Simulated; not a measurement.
# ScHO2: energy landscapes

The task, for ScHO2: disturb the structure and relax it again.

Program: an electronic-structure code. Level of theory: DFT LDA, scalar-relativistic, plane waves, PAW. These are calculated values, not measurements.

2 further runs of the same task are left out: 1 that didn't finish, 1 set aside as unsound or not needed.

## 1. The starting structure

Symmetry: R-3m, No. 166, trigonal system. The conventional cell has a = 3.163 Å, b = 3.163 Å, c = 13.365 Å, α = 90.00°, β = 90.00°, γ = 120.00°. Around Sc (site symmetry -3m) lie 6 O at 2.09 Å. H (site symmetry -3m) has 2 O at 1.21 Å as nearest neighbours. O (site symmetry 3m) has 1 H at 1.21 Å as nearest neighbours.

Coordinates:

```
CELL_PARAMETERS angstrom
1.58170 0.91320 4.45514
-1.58170 0.91320 4.45514
0.00000 -1.82639 4.45514
ATOMIC_POSITIONS crystal
Sc 0.00000 0.00000 0.00000
H 0.50000 0.50000 0.50000
O 0.59021 0.59021 0.59021
O 0.40979 0.40979 0.40979
```

It goes back to an entry of the Materials Project, which need not be the stable form.

It is the result of an earlier relaxation at this level (volume 9.65 Å³/atom; gap on the mesh: 4.06 eV).

## 2. Zero of energy

Reference values: F = -3220.8603 eV; pressure 0.00 GPa; largest force 0.000 eV/Å; gap on the mesh 4.06 eV. It was computed beforehand with the settings of the runs below.

## 3. The disturbance

All atoms moved at random, sigma 0.25 Å a component, cell strained at random, sigma 0.01. Displacements in the unstrained cell, with the mean shift removed:

| atom | ux (Å) | uy (Å) | uz (Å) |
| --- | --- | --- | --- |
| Sc1 | -0.093 | 0.173 | 0.175 |
| H2 | 0.228 | 0.197 | -0.253 |
| O3 | -0.071 | 0.031 | 0.345 |
| O4 | -0.064 | -0.401 | -0.266 |

Strain (xx, yy, zz, yz, xz, xy; engineering shear): (0.0054, 0.0062, -0.0017, -0.0018, 0.0075, -0.0005).

## 4. The disturbed cell, one point

Contents of input.yaml:

```yaml
crystal:
  lattice:
    - [1.6066118071, 0.9144996302, 4.4526822375]
    - [-1.5737896082, 0.9152899974, 4.4408674325]
    - [0.0170955776, -1.8415700464, 4.4491895322]
  atoms:
    - { symbol: Sc, position: [0.0154373884, 0.0740039622, -0.0502489933] }
    - { symbol: H, position: [0.5888921043, 0.4449355149, 0.4092970981] }
    - { symbol: O, position: [0.5993476834, 0.6439753773, 0.6047443034] }
    - { symbol: O, position: [0.2963228238, 0.3370851456, 0.5362075918] }
basis:
  ecutwfc: 420
kpoints:
  mp_grid: { grid: [12, 12, 12] }
hamiltonian:
  xc: lda
scf:
  occupations: { method: gaussian, width: 0.05 }
output:
  forces: true
  stress: true
  eigenvalues: true
  write_density: true
  write_potential: true
  elf: true
  volumetric_format: npy
```

Run with:

```bash
$ dft run input.yaml --threads 1 --pin off --max-ram 2560MiB --backend cpu --events-out ev --progress --plain --runs-dir out
```

Standard output:

```text
Warning: RAYON_NUM_THREADS=1 ignored (pool sized by the plan → 1); use --threads N
basis.fft_grid_basis auto: the FFT boxes are laid along the combinations [[1, -1, 0], [0, 1, 0], [-1, 0, 1]] of the cell's own vectors, 3.180, 4.800 and 3.182 Å long. The dense box has 24×36×24 points. Along the cell's own vectors, as sized, it would have 36×36×36, 2.25 times as many. basis.fft_grid_basis: typed keeps the cell's own vectors: state it where this run's energies or levels are differenced outside the engine with another run's, or held beside a run that keeps those vectors. Those combinations have planes normal to reciprocal vector 3, as the cell's own vectors have. Each planar average written beside output.write_density, output.write_potential has a row for each plane of the box: 24. The volumetric files lie along those combinations, not along the cell's own vectors: a cube or XSF file states them, and fields.json those of NumPy files.
Engine: dft, aarch64-unknown-linux-gnu
Pseudopotentials: kind: paw
Pseudopotential: Sc, paw, valence charge 11, recommended cutoff 420 eV (normal), Sc.paw
Pseudopotential: H, paw, valence charge 1, recommended cutoff 420 eV (normal), H.paw
Pseudopotential: O, paw, valence charge 6, recommended cutoff 420 eV (normal), O.paw
Functional definition: SPW92
  exchange = slater_x
  correlation = pw_c
Crystal: 4 atoms, lattice volume = 38.990 Å³
Basis set: ecut = 420 eV, 751 PW (Γ), FFT grids on a1−a2, a2, −a1+a3
Bands: 16, of which v1, the nominal top of the filled ones, is band 12 counted from 1 (11 counted from 0)
Symmetry: 1 space group operations
Space group: P1 (ITA 1), of the structure as read, at distance tolerance 3.4e-5 Å
k-points: 868 of 1728 (time reversal used)
Non-local potential: Sc, projectors of the file, l = 0: 3, l = 1: 2, l = 2: 3, l = 3: 1
Non-local potential: H, projectors of the file, l = 0: 2, l = 1: 1
Non-local potential: O, projectors of the file, l = 0: 2, l = 1: 2, l = 2: 1
PAW form: soft (Blöchl's): semilocal exchange-correlation on the pseudo side does not see the compensation charge
PAW frozen core: Sc, regenerated for the run's functional, and the local potential with it (the file was generated under x = pbe(κ = 0.804, μ = 0.2195149727645171), c = pbe(β = 0.06672455060314922))
PAW frozen core: O, regenerated for the run's functional, and the local potential with it (the file was generated under x = pbe(κ = 0.804, μ = 0.2195149727645171), c = pbe(β = 0.06672455060314922))
PAW one-centre angular grid: Sc, 590 points (default); XC on 64 Gauss nodes
PAW one-centre angular grid: H, 110 points (default); XC on 64 Gauss nodes
PAW one-centre angular grid: O, 110 points (default); XC on 64 Gauss nodes
Initial density: superposition of atomic densities (neutral atoms: chi_scale 0, normalization atom), corrected by the library's trained network
Initial wavefunctions: pseudopotential atomic-orbital guess
Functional: x = slater, c = lda
SCF iter   1: F=—  HF=-3211.523290 eV  |F-HF|=—  |Δ(HF+E_count)|=         —  Δρ=3.71e-2  dr2=4.17e-1  ethr=1.77e-3  ⟨swp⟩=4.5  Hψ=66383  notcnv=0
preconditioner: auto → none  [insulator: Δε(μ)=1.859 eV  Ē_g=17.268 eV  σ=0.050 eV  W_gap=1.00  n_scr=14 (ndim 8)  ℏωp=27.9 eV  f_vac=0.098  D(μ)=0.00/eV (n_scr^D=0)  ε∞_Penn≈3.6]
SCF iter   2: F=—  HF=-3211.532475 eV  |F-HF|=—  |Δ(HF+E_count)|=   9.19e-3  Δρ=3.70e-2  dr2=4.86e-1  ethr=1.74e-3  ⟨swp⟩=2.1  Hψ=31098  notcnv=0
SCF iter   3: F=—  HF=-3211.429551 eV  |F-HF|=—  |Δ(HF+E_count)|=   1.03e-1  Δρ=8.79e-3  dr2=1.08e-2  ethr=1.74e-3  ⟨swp⟩=2.0  Hψ=25604  notcnv=0
SCF iter   4: F=—  HF=-3211.428826 eV  |F-HF|=—  |Δ(HF+E_count)|=   7.25e-4  Δρ=2.39e-3  dr2=8.03e-4  ethr=4.48e-5  ⟨swp⟩=2.1  Hψ=27264  notcnv=0
SCF iter   5: F=—  HF=-3211.428976 eV  |F-HF|=—  |Δ(HF+E_count)|=   1.50e-4  Δρ=6.81e-4  dr2=1.06e-4  ethr=3.34e-6  ⟨swp⟩=2.7  Hψ=25139  notcnv=0
SCF iter   6: F=—  HF=-3211.428969 eV  |F-HF|=—  |Δ(HF+E_count)|=   7.31e-6  Δρ=2.21e-4  dr2=1.11e-5  ethr=4.41e-7  ⟨swp⟩=2.0  Hψ=20400  notcnv=0
SCF iter   7: F=—  HF=-3211.428969 eV  |F-HF|=—  |Δ(HF+E_count)|=   1.15e-7  Δρ=8.66e-5  dr2=1.90e-6  ethr=4.64e-8  ⟨swp⟩=2.0  Hψ=20222  notcnv=0
SCF iter   8: F=-3211.428969 eV  HF=-3211.428969 eV  |F-HF|=1.33e-8  |Δ(HF+E_count)|=   2.23e-7  Δρ=1.85e-5  dr2=5.45e-8  ethr=4.17e-10  ⟨swp⟩=6.5  Hψ=87252  notcnv=0
SCF 1 converged in 8 iterations: F = -3211.428969 eV  dr2 = 5.45e-8
SCF converged after 8 iterations
Free energy (F): -3211.428969 eV
Harris-Foulkes:  -3211.428969 eV  (|F-HF|=1.33e-8)
Internal energy: -3211.428969 eV  (E = F + TS)
E sigma→0 (E₀):  -3211.428969 eV
Fermi energy:    7.930502 eV
--- Per-component energies (eV) ---
  E_band       = -186.609039
  E_kinetic    = 645.630214
  E_local      = -2095.456844  (includes V_loc(G=0)·N_el)
  E_nonlocal   = 196.229215
  E_hartree    = 799.078289
  E_xc         = -261.183925
  E_vxc        = -332.119797  (∫ρ·V_xc dr)
  E_paw        = -1210.547468  (= ΣΔE_a)
  E_vpaw       = -199.049835  (= ΣTr[D̂ρ^β])
  E_aug_tail   = 0.004329  (compensation charges beyond the density's cutoff)
  E_ewald      = -1285.681543
  E_core_change = 0.498766  (= ΣΔE_core)
  E_smearing   = -0.000000  (= −TS)
  E_closure    = 0.000000  (closes the sum)
  Σ components = -3211.428969   (vs F -3211.428969, Δ=0.00e0)
--- Forces (eV/Å), atoms counted from 1 ---
  atom   1  Sc    -0.55652336   -28.22177603   -15.06886861
  atom   2  H     -1.25125059    -1.31732781     0.18806101
  atom   3  O      0.42330463    -0.80034018    -5.16455600
  atom   4  O      1.38447111    30.33942632    20.04547769
  max |Σ_I F_I| component: 1.14e-4 eV/Å
--- Stress (GPa, compression-positive) ---
       29.175726       2.631443       0.168629
        2.631444     161.137287      72.697420
        0.168628      72.697404      30.001176
  P = ⅓ Tr σ = 73.4381 GPa (734.381 kbar)
--- Band table (eV; the first three rows and the last of 868) ---
  k-point 0: bands = ["-39.4849", "-21.1602", "-17.9439", "-17.5821", "-10.5344", "-7.8919", "-0.2549", "1.0139", "2.4658", "4.5863", "5.7358", "6.7577", "9.4843", "12.8295", "13.2760", "13.9284"]
  k-point 1: bands = ["-39.4765", "-21.2182", "-17.9562", "-17.5988", "-10.3868", "-7.9723", "-0.1829", "1.1177", "2.5818", "4.4523", "5.6789", "6.6805", "9.5142", "12.9072", "13.2922", "13.9689"]
  k-point 2: bands = ["-39.4537", "-21.3762", "-17.9805", "-17.6440", "-9.9881", "-8.1844", "0.0244", "1.4102", "2.8771", "4.0819", "5.5332", "6.5519", "9.5609", "12.9630", "13.3415", "14.1194"]
  k-point 867: bands = ["-39.4845", "-21.1645", "-17.9612", "-17.5823", "-10.2896", "-8.2562", "0.3073", "1.0331", "2.2059", "4.3822", "5.8045", "6.4996", "10.0789", "13.3051", "13.8435", "13.9995"]
```

Wall time 79 s (1 thread of Arm Neoverse V1, shared host); peak memory 0.79 GiB.

Density in a lattice plane of the grid's cell (edges 4.80 and 3.18 Å, at 0.965 of the third edge), which holds Sc and H.

Ten even steps from '0' (0.02 e/Å³) to '9' (7.55 e/Å³):
```
999731000000000000000147
888531000000000000000136
555432110000000000000013
223344310000000000000001
012466521000000000011000
002466421000000000111100
001344311000000001122100
000122110011000001121100
000000000010000000111000
000000000000000000000000
111000000000000000000000
343210000000000000000012
776420000000000000000025
999731000000000000000137
```
Columns run along the first of these edges and rows up along the second, over one cell in 24 and 14 even steps from the bottom left corner. Atoms in the plane (fractional): Sc at (0.04, 0.95), H at (0.44, 0.41).

ELF in the same plane.

Ten even steps from '0' (0.02) to '9' (0.96):
```
202663111000000000001575
534542244310000011101467
654445676420000234321246
333578887520001356654223
125777887531112467777521
147876777544322567888741
147887777788643578888862
125777777899853567888862
002456667999963467888741
111122346899853356776411
443210124688642234432113
776642001344321112110257
656774100001000000001477
313775100000000000002676
```
Columns run along the first of these edges and rows up along the second, over one cell in 24 and 14 even steps from the bottom left corner. Atoms in the plane (fractional): Sc at (0.04, 0.95), H at (0.44, 0.41).

Both are smooth fields of the valence electrons: close to the nuclei they are not physical.

Outside the cores ELF peaks at 0.97 at H; 0.86 beside O, off the lines to its neighbours, 0.7 Å from O; 0.85 in the shell around O, 0.6 Å from O.

## 5. Zero of the scan

Contents of input.yaml:

```yaml
crystal:
  lattice:
    - [1.5817010402, -2.739586564, 0.0]
    - [1.5817010402, 0.9131955213, 4.4551447484]
    - [-4.7451031205, -2.739586564, 0.0]
  atoms:
    - { symbol: Sc, position: [0.5, 0.0, 0.5] }
    - { symbol: Sc, position: [1.0, 0.0, 0.0] }
    - { symbol: H, position: [0.5, 0.5, 0.0] }
    - { symbol: H, position: [0.0, 0.5, 0.5] }
    - { symbol: O, position: [0.5, 0.77063805, 0.0902126833] }
    - { symbol: O, position: [0.0, 0.77063805, 0.5902126833] }
    - { symbol: O, position: [0.5, 0.22936195, 0.9097873167] }
    - { symbol: O, position: [0.0, 0.22936195, 0.4097873167] }
basis:
  ecutwfc: 420
kpoints:
  mp_grid: { grid: [8, 6, 4] }
hamiltonian:
  xc: lda
scf:
  occupations: { method: gaussian, width: 0.05 }
output:
  forces: true
  stress: true
  eigenvalues: true
  write_density: true
  write_potential: true
  elf: true
  volumetric_format: npy
```

Run with:

```bash
$ dft run input.yaml --threads 1 --pin off --max-ram 2560MiB --backend cpu --events-out ev --progress --plain --runs-dir out
```

Standard output:

```text
Warning: RAYON_NUM_THREADS=1 ignored (pool sized by the plan → 1); use --threads N
[... 8 set-up lines as earlier in the session ...]
Crystal: 8 atoms, lattice volume = 77.220 Å³
Basis set: ecut = 420 eV, 1495 PW (Γ)
Bands: 32, of which v1, the nominal top of the filled ones, is band 24 counted from 1 (23 counted from 0)
Symmetry: 8 space group operations
Space group: R-3m (ITA 166), of the structure as read, at distance tolerance 4.3e-5 Å
k-points: 70 of 192
[... 12 set-up lines as earlier in the session ...]
SCF iter   1: F=—  HF=-6441.784286 eV  |F-HF|=—  |Δ(HF+E_count)|=         —  Δρ=1.80e-2  dr2=2.56e-1  ethr=1.77e-3  ⟨swp⟩=5.7  Hψ=9478  notcnv=0  defer=2
preconditioner: auto → Resta (q_TF=auto, 2.520 Å⁻¹)  ε∞=3.7  [insulator: Δε(μ)=3.763 eV  Ē_g=16.968 eV  σ=0.050 eV  W_gap=1.00  n_scr=26 (ndim 8)  ℏωp=28.0 eV  f_vac=0.094  D(μ)=0.00/eV (n_scr^D=0)  ε∞_Penn≈3.7]
SCF iter   2: F=—  HF=-6441.726807 eV  |F-HF|=—  |Δ(HF+E_count)|=   5.75e-2  Δρ=7.17e-3  dr2=2.06e-2  ethr=5.33e-4  ⟨swp⟩=2.0  Hψ=4057  notcnv=0  defer=124
SCF iter   3: F=—  HF=-6441.721855 eV  |F-HF|=—  |Δ(HF+E_count)|=   4.95e-3  Δρ=2.89e-3  dr2=5.26e-3  ethr=4.29e-5  ⟨swp⟩=2.0  Hψ=3405  notcnv=0  defer=124
SCF iter   4: F=—  HF=-6441.720592 eV  |F-HF|=—  |Δ(HF+E_count)|=   1.26e-3  Δρ=6.42e-4  dr2=3.84e-4  ethr=1.10e-5  ⟨swp⟩=2.0  Hψ=3612  notcnv=0  defer=124
SCF iter   5: F=—  HF=-6441.720551 eV  |F-HF|=—  |Δ(HF+E_count)|=   4.12e-5  Δρ=9.18e-5  dr2=8.29e-6  ethr=8.00e-7  ⟨swp⟩=2.7  Hψ=3302  notcnv=0  defer=124
SCF iter   6: F=—  HF=-6441.720549 eV  |F-HF|=—  |Δ(HF+E_count)|=   1.94e-6  Δρ=1.23e-5  dr2=9.89e-8  ethr=2.08e-10  ⟨swp⟩=11.2  Hψ=15914  notcnv=0
SCF iter   7: F=-6441.720549 eV  HF=-6441.720549 eV  |F-HF|=2.70e-9  |Δ(HF+E_count)|=   2.89e-8  Δρ=3.12e-6  dr2=7.56e-9  ethr=2.06e-10  ⟨swp⟩=6.6  Hψ=12583  notcnv=0
SCF 1 converged in 7 iterations: F = -6441.720549 eV  dr2 = 7.56e-9
SCF converged after 7 iterations
Free energy (F): -6441.720549 eV
Harris-Foulkes:  -6441.720549 eV  (|F-HF|=2.70e-9)
Internal energy: -6441.720549 eV  (E = F + TS)
E sigma→0 (E₀):  -6441.720549 eV
Fermi energy:    8.255244 eV
--- Per-component energies (eV) ---
  E_band       = -380.465375
  E_kinetic    = 1256.219082
  E_local      = -3337.452785  (includes V_loc(G=0)·N_el)
  E_nonlocal   = 366.495094
  E_hartree    = 1186.779139
  E_xc         = -519.280935
  E_vxc        = -660.173165  (∫ρ·V_xc dr)
  E_paw        = -2407.675765  (= ΣΔE_a)
  E_vpaw       = -379.124141  (= ΣTr[D̂ρ^β])
  E_aug_tail   = 0.008589  (compensation charges beyond the density's cutoff)
  E_ewald      = -2987.810500
  E_core_change = 0.997531  (= ΣΔE_core)
  E_smearing   = -0.000000  (= −TS)
  E_closure    = 0.000000  (closes the sum)
  Σ components = -6441.720549   (vs F -6441.720549, Δ=0.00e0)
--- Forces (eV/Å), atoms counted from 1 ---
  atom   1  Sc     0.00000000     0.00000000     0.00000000
  atom   2  Sc     0.00000000    -0.00000000     0.00000000
  atom   3  H      0.00000000     0.00000000     0.00000000
  atom   4  H      0.00000000     0.00000000     0.00000000
  atom   5  O     -0.00000883    -0.00000510    -0.00003581
  atom   6  O     -0.00000883    -0.00000510    -0.00003581
  atom   7  O      0.00000883     0.00000510     0.00003581
  atom   8  O      0.00000883     0.00000510     0.00003581
  max |Σ_I F_I| component: 1.39e-17 eV/Å
--- Stress (GPa, compression-positive) ---
        0.001112      -0.000688       0.000011
       -0.000688       0.001907       0.000006
        0.000011       0.000006      -0.004966
  P = ⅓ Tr σ = -0.0006 GPa (-0.006 kbar)
--- Band table (eV; the first three rows and the last of 70) ---
  k-point 0: bands = ["-40.2899", "-40.2078", "-19.7440", "-19.4008", "-19.1924", "-19.1189", "-18.9883", "-18.9883", "-11.3173", "-10.8119", "-8.8112", "-8.7953", "-0.4571", "0.5166", "3.4748", "3.6338", "3.7836", "3.7836", "4.4193", "4.9213", "5.4752", "5.6570", "5.6570", "6.0338", "10.2740", "10.9790", "11.1967", "11.1967", "12.1511", "12.4907", "12.6014", "13.9678"]
  k-point 1: bands = ["-40.2780", "-40.2199", "-19.6438", "-19.3735", "-19.2249", "-19.1097", "-19.1000", "-19.0077", "-11.1337", "-10.7611", "-8.9464", "-8.9437", "-0.2142", "0.4682", "3.4045", "3.6690", "3.8923", "3.9090", "4.3600", "4.9744", "5.1400", "5.5032", "5.5537", "6.0219", "10.3876", "10.9299", "11.4129", "11.4351", "12.1086", "12.3395", "13.0438", "13.4574"]
  k-point 2: bands = ["-40.2490", "-40.2490", "-19.3925", "-19.3925", "-19.2964", "-19.2964", "-19.0541", "-19.0541", "-10.8147", "-10.8147", "-9.1018", "-9.1018", "0.2312", "0.2312", "3.5235", "3.5235", "4.1451", "4.1451", "4.2998", "4.2998", "5.1959", "5.1959", "5.8704", "5.8704", "10.6208", "10.6208", "11.8855", "11.8855", "11.9316", "11.9316", "13.1484", "13.1484"]
  k-point 69: bands = ["-40.2078", "-40.2078", "-19.7440", "-19.7440", "-19.1924", "-19.1924", "-19.1189", "-19.1189", "-10.8119", "-10.8119", "-8.7953", "-8.7953", "0.5166", "0.5166", "3.4748", "3.4748", "3.6338", "3.6338", "4.4193", "4.4193", "4.9213", "4.9213", "5.4752", "5.4752", "10.2740", "10.2740", "12.1511", "12.1511", "12.4907", "12.4907", "13.9678", "13.9678"]
```

Run time: 14 s. Hardware: 1 thread of Arm Neoverse V1, shared host; peak memory 0.41 GiB.

Density in a lattice plane of the grid's cell (edges 4.81 and 5.48 Å, at 0.000 of the third edge), which holds Sc and H and O.

Ten even steps from ' ' (0.02 e/Å³) to '@' (7.34 e/Å³):
```
@@##==..                            ..==##@@
++--..                              ..::++++
..                                    ......
                                            
                                    ....    
                                ..::--::..  
                              ::++####++::  
                          ..::==%%@@%%++::  
          ........    ......::++%%%%**--..  
      ..::====--::..........::--====::..    
    ..--**%%%%++::......    ........        
    ::++%%@@%%==::..                        
    ::++####++::                            
    ..::--::..                              
      ....                                  
                                            
........                                    
++++++::..                              ..--
@@@@##==..                            ..==##
@@@@##--..                          ..--##@@
```
Columns run along the first of these edges and rows up along the second, over one cell in 22 and 20 even steps from the bottom left corner. Atoms in the plane (fractional): Sc at (1.00, 0.00), H at (0.50, 0.50), O at (0.77, 0.59), O at (0.23, 0.41).

ELF in the same plane.

Values, 12 rows by 10 columns:
```
0.64 0.54 0.04 0.04 0.02 0.01 0.01 0.02 0.37 0.72
0.27 0.05 0.04 0.03 0.01 0.01 0.02 0.04 0.12 0.35
0.24 0.06 0.03 0.02 0.02 0.02 0.13 0.54 0.70 0.56
0.50 0.07 0.10 0.23 0.16 0.08 0.45 0.79 0.71 0.80
0.30 0.16 0.62 0.70 0.51 0.43 0.74 0.62 0.39 0.79
0.09 0.62 0.83 0.78 0.79 0.78 0.79 0.78 0.83 0.62
0.30 0.79 0.39 0.62 0.74 0.43 0.51 0.70 0.62 0.16
0.50 0.80 0.71 0.79 0.45 0.08 0.16 0.23 0.10 0.07
0.24 0.56 0.70 0.54 0.13 0.02 0.02 0.02 0.03 0.06
0.27 0.35 0.12 0.04 0.02 0.01 0.01 0.03 0.04 0.05
0.64 0.72 0.37 0.02 0.01 0.01 0.02 0.04 0.04 0.54
0.00 0.67 0.23 0.03 0.02 0.01 0.02 0.03 0.23 0.67
```
Columns run along the first of these edges and rows up along the second, over one cell in 10 and 12 even steps from the bottom left corner. Atoms in the plane (fractional): Sc at (1.00, 0.00), H at (0.50, 0.50), O at (0.77, 0.59), O at (0.23, 0.41).

Both are smooth fields of the valence electrons: close to the nuclei they are not physical.

Maxima of ELF outside the ion cores: 0.84 in the shell around O, 0.6 Å from O; 0.78 at H.

The cell is repeated 2 times, 8 atoms in all. Reference values: F = -6441.7205 eV; pressure 0.00 GPa; largest force 0.000 eV/Å; gap on the mesh 4.04 eV.

## 6. The disturbance

All atoms moved at random, sigma 0.15 Å a component. Displacements in the unstrained cell, with the mean shift removed:

| atom | ux (Å) | uy (Å) | uz (Å) |
| --- | --- | --- | --- |
| Sc1 | 0.257 | -0.089 | 0.249 |
| Sc2 | -0.130 | -0.137 | -0.090 |
| H3 | -0.023 | -0.234 | 0.000 |
| H4 | -0.174 | 0.207 | 0.096 |
| O5 | -0.090 | 0.042 | 0.137 |
| O6 | 0.106 | 0.010 | -0.381 |
| O7 | 0.201 | -0.070 | 0.144 |
| O8 | -0.147 | 0.271 | -0.154 |

[end of part 1 of 2]
